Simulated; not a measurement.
**GeH4 (singlet): wave-function methods side by side at distance Ge1–H2 = 1.200 Å, 6-31G**

Aim: climb from Hartree-Fock through coupled cluster and multireference methods for GeH4 (singlet) at one geometry and basis, and see what each rung misses.

Method: 6-31G, core rule «outside noble gas», up to 14 orbitals frozen; program: unnamed code, Gaussian basis.

The runs, in order: UHF; CCSD(T) on RHF; BCCD(T) on RHF; CISD; CCSDT(Q) on RHF; CCSDTQ on RHF; CASSCF and MRCISD+Q, 2 electrons in 2 orbitals; CASSCF and NEVPT2, 2 electrons in 2 orbitals; CASSCF and MRCISD+Q, 8 electrons in 8 orbitals; CASSCF and NEVPT2, 8 electrons in 8 orbitals; Full CI.

### 1 The geometry

The geometry derives from a PBE0/def2-TZVP stationary point (not a proven minimum). One bond is set to the value named and the two fragments are kept rigid. No spin-orbit coupling is included. The filled d shell of Ge may be among the frozen orbitals whatever the setting's name suggests; the logs give the count.

5 atoms, charge 0, spin multiplicity 1.

Atoms are counted from 1 here; the program's logs count them from 0.

Bond lengths: Ge1–H2 1.200 Å, Ge1–H3 1.534 Å, Ge1–H4 1.534 Å, Ge1–H5 1.534 Å. Angles: H2–Ge1–H3 109.5°, H2–Ge1–H4 109.5°, H2–Ge1–H5 109.5°, H3–Ge1–H4 109.5°, H3–Ge1–H5 109.5°, H4–Ge1–H5 109.5°.

Geometry (Å):

```xyz
5
charge 0, multiplicity 1
Ge    0.0025    0.0025    0.0025
H     0.6942    0.6964    0.6955
H    -0.8854   -0.8815    0.8882
H    -0.8813    0.8871   -0.8867
H     0.8899   -0.8851   -0.8799
```

In the tables R marks a restricted determinant and U an unrestricted one; 'pair' is the active space of 2 electrons in 2 orbitals; 'valence' is the active space of 8 electrons in 8 orbitals; energies count from the table's Hartree-Fock row.

### 2 UHF

in.yaml reads:

```yaml
crystal:
  periodic: [false, false, false]
  atoms:
    - {symbol: Ge, position_ang: [0.002533, 0.002542, 0.002538]}
    - {symbol: H, position_ang: [0.694154, 0.696411, 0.695508]}
    - {symbol: H, position_ang: [-0.885353, -0.881480, 0.888198]}
    - {symbol: H, position_ang: [-0.881291, 0.887055, -0.886686]}
    - {symbol: H, position_ang: [0.889921, -0.885149, -0.879946]}
basis:
  gaussian: {orbitals: 6-31G}
magnetization: {spin_polarized: true, initial_magnetization: 0}
hamiltonian: {xc: hf}
output: {orbitals: {seedname: orbitals}}
```

The run is started by

```console
$ dft run in.yaml --threads 1 --pin off --events-out ev --progress --plain --max-ram 4096MiB --backend cpu
```

Standard output:

```text
Functional definition: HF
  name "HF"
  cite "Fock, Z. Phys. 61, 126 (1930) doi:10.1007/BF01340294"
  parent pbe
  exchange = exact_x
  correlation = 0
378 factors; integrals over basis functions are off by at most 7.7e-4 eV
mean field evaluation 1: about -56524.6082 eV, gradient 6.6e0 eV
mean field evaluation 2: about -56524.6106 eV, gradient 6.6e0 eV
mean field evaluation 4: about -56524.9450 eV, gradient 9.8e-1 eV
mean field evaluation 8: about -56524.9487 eV, gradient 4.6e-6 eV
mean field -56524.94871728 eV, -2077.2535513736 hartree, gradient 9.0e-6 eV, S^2 0.000000; 0 other end points of the search recorded, 0 dependent functions left out
reference -56524.94871728 eV, -2077.2535513736 hartree; 18, 18 occupied and 19, 19 virtual orbitals, 378 factors
Total energy: -56524.94871728 eV, -2077.2535513736 hartree
```

Wall time 0.43 s (1 thread of AMD EPYC 7R13, shared host).

From the report: ⟨S²⟩ of the determinant 0.000 (pure singlet: 0.00).

The unrestricted search falls back on the restricted solution.

### 3 CCSD(T) on RHF

Edit in.yaml of step 2 so:

```diff
@@ -10,4 +10,3 @@
   gaussian: {orbitals: 6-31G}
-magnetization: {spin_polarized: true, initial_magnetization: 0}
-hamiltonian: {xc: hf}
-output: {orbitals: {seedname: orbitals}}
+magnetization: {spin_polarized: false}
+correlation: {method: ccsd_t, electrons: outside_noble_gas}
```

Launched as before.

Standard output (excerpt; [...] marks lines left out):

```text
Functional definition: HF
  name "HF"
  cite "Fock, Z. Phys. 61, 126 (1930) doi:10.1007/BF01340294"
  parent pbe
[...]
378 factors; integrals over basis functions are off by at most 7.7e-4 eV
[...]
mean field -56524.94871728 eV, -2077.2535513736 hartree, gradient 8.4e-6 eV, S^2 0.000000; 0 other end points of the search recorded, 0 dependent functions left out
14 core orbitals not correlated: weight in the atoms' cores, before any rotation towards them, 0.994 or more for the frozen orbitals, at most 0.003 for the correlated occupied ones
reference -56524.94871728 eV, -2077.2535513736 hartree; 4, 4 occupied and 19, 19 virtual orbitals, 378 factors
second order -1.63531070 eV of doubles, -0.00000000 eV of singles
cycle   1  -2.03733342 eV  change   -4.0e-1 eV  update   5.1e-2
[...]
cycle   8  -2.23251356 eV  change    3.3e-6 eV  update   2.1e-6
perturbative correction -0.02399147 eV, -0.0008816703 hartree
Total energy: -56527.20522231 eV, -2077.3364764039 hartree
```

It took 0.51 s on 1 thread of AMD EPYC 7R13, shared host.

From the report: correlation -2.2565 eV; T1 0.009; largest double amplitude 0.04.

### 4 BCCD(T) on RHF

Edit in.yaml of step 3 so:

```diff
@@ -11,2 +11,2 @@
 magnetization: {spin_polarized: false}
-correlation: {method: ccsd_t, electrons: outside_noble_gas}
+correlation: {method: bccd_t, electrons: outside_noble_gas}
```

Launched as before.

Standard output (excerpt; [...] marks lines left out):

```text
Functional definition: HF
  name "HF"
  cite "Fock, Z. Phys. 61, 126 (1930) doi:10.1007/BF01340294"
  parent pbe
[...]
378 factors; integrals over basis functions are off by at most 7.7e-4 eV
[...]
mean field -56524.94871728 eV, -2077.2535513736 hartree, gradient 8.4e-6 eV, S^2 0.000000; 0 other end points of the search recorded, 0 dependent functions left out
14 core orbitals not correlated: weight in the atoms' cores, before any rotation towards them, 0.994 or more for the frozen orbitals, at most 0.003 for the correlated occupied ones
reference -56524.94871728 eV, -2077.2535513736 hartree; 4, 4 occupied and 19, 19 virtual orbitals, 378 factors
second order -1.63531070 eV of doubles, -0.00000000 eV of singles
cycle   1  -2.04128351 eV  change   -4.1e-1 eV  update   5.1e-2
[...]
cycle   8  -2.23215831 eV  change    2.0e-6 eV  update   2.4e-6
perturbative correction -0.02445944 eV, -0.0008988677 hartree
Total energy: -56527.20533502 eV, -2077.3364805462 hartree
```

Wall time 0.61 s (1 thread of AMD EPYC 7R13, shared host).

From the report: correlation -2.2566 eV; largest double amplitude 0.04.

### 5 CISD

Edit in.yaml of step 4 so:

```diff
@@ -10,3 +10,2 @@
   gaussian: {orbitals: 6-31G}
-magnetization: {spin_polarized: false}
-correlation: {method: bccd_t, electrons: outside_noble_gas}
+correlation: {active_space: {ras: {orbitals: [4, 0, 19], electrons: 8, max_holes: 2, max_particles: 2}, fixed_orbitals: true}}
```

Launched as before.

Standard output:

```text
Functional definition: HF
  name "HF"
  cite "Fock, Z. Phys. 61, 126 (1930) doi:10.1007/BF01340294"
  parent pbe
  exchange = exact_x
  correlation = 0
378 factors; integrals over basis functions are off by at most 7.7e-4 eV
mean field evaluation 1: about -56524.6082 eV, gradient 9.4e0 eV
mean field evaluation 2: about -56524.6106 eV, gradient 9.4e0 eV
mean field evaluation 4: about -56524.9448 eV, gradient 1.4e0 eV
mean field evaluation 8: about -56524.9487 eV, gradient 3.0e-7 eV
mean field -56524.94871728 eV, -2077.2535513736 hartree, gradient 8.4e-6 eV, S^2 0.000000; 0 other end points of the search recorded, 0 dependent functions left out
reference -56524.94871728 eV, -2077.2535513736 hartree; 18, 18 occupied and 19, 19 virtual orbitals, 378 factors
state -56527.10363826 eV, -2077.3327432592 hartree
Total energy: -56527.10363826 eV, -2077.3327432592 hartree
```

Wall time 0.54 s (1 thread of AMD EPYC 7R13, shared host).

From the report: 4,171 determinants.

### 6 CCSDT(Q) on RHF

Edit in.yaml of step 5 so:

```diff
@@ -10,2 +10,3 @@
   gaussian: {orbitals: 6-31G}
-correlation: {active_space: {ras: {orbitals: [4, 0, 19], electrons: 8, max_holes: 2, max_particles: 2}, fixed_orbitals: true}}
+magnetization: {spin_polarized: false}
+correlation: {method: ccsdt_q, electrons: outside_noble_gas}
```

Launched as before.

Standard output (excerpt; [...] marks lines left out):

```text
Functional definition: HF
  name "HF"
  cite "Fock, Z. Phys. 61, 126 (1930) doi:10.1007/BF01340294"
  parent pbe
[...]
674 factors; integrals over basis functions are off by at most 1.1e-7 eV
[...]
mean field -56524.94919911 eV, -2077.2535690805 hartree, gradient 1.5e-6 eV, S^2 0.000000; 0 other end points of the search recorded, 0 dependent functions left out
14 core orbitals not correlated: weight in the atoms' cores, before any rotation towards them, 0.994 or more for the frozen orbitals, at most 0.003 for the correlated occupied ones
reference -56524.94919911 eV, -2077.2535690805 hartree; 4, 4 occupied and 19, 19 virtual orbitals, 674 factors
second order -1.63536938 eV of doubles, -0.00000000 eV of singles
cycle   1  -2.03737120 eV  change   -4.0e-1 eV  update   5.2e-2
[...]
cycle  10  -2.26394250 eV  change   -4.2e-7 eV  update   2.6e-7
perturbative correction -0.00046086 eV, -0.0000169364 hartree
Total energy: -56527.21360247 eV, -2077.3367843693 hartree
```

Run time: 1.1 s. Hardware: 1 thread of AMD EPYC 7R13, shared host.

From the report: correlation -2.2644 eV; T1 0.009; largest double amplitude 0.04.

### 7 CCSDTQ on RHF

Edit in.yaml of step 6 so:

```diff
@@ -11,2 +11,2 @@
 magnetization: {spin_polarized: false}
-correlation: {method: ccsdt_q, electrons: outside_noble_gas}
+correlation: {method: ccsdtq, electrons: outside_noble_gas}
```

The run is started by

```console
$ dft run in.yaml --threads 2 --pin off --events-out ev --progress --plain --max-ram 24576MiB --backend cuda --devices 0, --max-vram 18GiB
```

Standard output (excerpt; [...] marks lines left out):

```text
Functional definition: HF
  name "HF"
  cite "Fock, Z. Phys. 61, 126 (1930) doi:10.1007/BF01340294"
  parent pbe
[...]
674 factors; integrals over basis functions are off by at most 1.1e-7 eV
[...]
mean field -56524.94919911 eV, -2077.2535690805 hartree, gradient 1.5e-6 eV, S^2 0.000000; 0 other end points of the search recorded, 0 dependent functions left out
14 core orbitals not correlated: weight in the atoms' cores, before any rotation towards them, 0.994 or more for the frozen orbitals, at most 0.003 for the correlated occupied ones
reference -56524.94919911 eV, -2077.2535690805 hartree; 4, 4 occupied and 19, 19 virtual orbitals, 674 factors
second order -1.63536938 eV of doubles, -0.00000000 eV of singles
cycle   1  -2.03737190 eV  change   -4.0e-1 eV  update   5.2e-2
[...]
cycle  10  -2.26457184 eV  change   -3.7e-7 eV  update   3.5e-7
Total energy: -56527.21377095 eV, -2077.3367905606 hartree
```

It took 9 s on 1 × H100 (card shared with other runs) with 2 threads of AMD EPYC 7R13, shared host; peak host memory 0.8 GiB.

From the report: correlation -2.2646 eV; T1 0.009; largest double amplitude 0.04.

### 8 CASSCF and MRCISD+Q, 2 electrons in 2 orbitals

Edit in.yaml of step 7 so:

```diff
@@ -10,3 +10,2 @@
   gaussian: {orbitals: 6-31G}
-magnetization: {spin_polarized: false}
-correlation: {method: ccsdtq, electrons: outside_noble_gas}
+correlation: {method: fic_mrcisd_q, electrons: outside_noble_gas, active_space: {window: {electrons: 2, orbitals: 2}}}
```

The run is started by

```console
$ dft run in.yaml --threads 1 --pin off --events-out ev --progress --plain --max-ram 4096MiB --backend cpu
```

Standard output (excerpt; [...] marks lines left out):

```text
Functional definition: HF
  name "HF"
  cite "Fock, Z. Phys. 61, 126 (1930) doi:10.1007/BF01340294"
  parent pbe
[...]
378 factors; integrals over basis functions are off by at most 7.7e-4 eV
[...]
mean field -56524.94871728 eV, -2077.2535513736 hartree, gradient 8.4e-6 eV, S^2 0.000000; 0 other end points of the search recorded, 0 dependent functions left out
reference -56524.94871728 eV, -2077.2535513736 hartree; 18, 18 occupied and 19, 19 virtual orbitals, 378 factors
state -56525.35713453 eV, -2077.2685604307 hartree
contracted CI cycle   1: correlation 0.00000000 eV, 0.0000000000 hartree, residual 9.76e0 eV
contracted CI cycle   2: correlation -1.72371073 eV, -0.0633452011 hartree, residual 1.76e0 eV
contracted CI cycle   3: correlation -1.78078786 eV, -0.0654427470 hartree, residual 4.68e-1 eV
contracted CI cycle   4: correlation -1.78452913 eV, -0.0655802359 hartree, residual 1.18e-1 eV
contracted CI cycle   5: correlation -1.78474990 eV, -0.0655883490 hartree, residual 3.28e-2 eV
contracted CI cycle   6: correlation -1.78476831 eV, -0.0655890257 hartree, residual 9.78e-3 eV
contracted CI cycle   7: correlation -1.78477007 eV, -0.0655890903 hartree, residual 2.77e-3 eV
contracted CI cycle   8: correlation -1.78477023 eV, -0.0655890961 hartree, residual 8.44e-4 eV
state -56525.35713453 eV, -2077.2685604307 hartree; corrected -56527.21919669 eV, -2077.3369899531 hartree
Total energy: -56527.21919669 eV, -2077.3369899531 hartree
```

It took 1.1 s on 1 thread of AMD EPYC 7R13, shared host.

From the report: 4 determinants; active occupations 1.98, 0.02.

(Continued in part 2 of 2.)
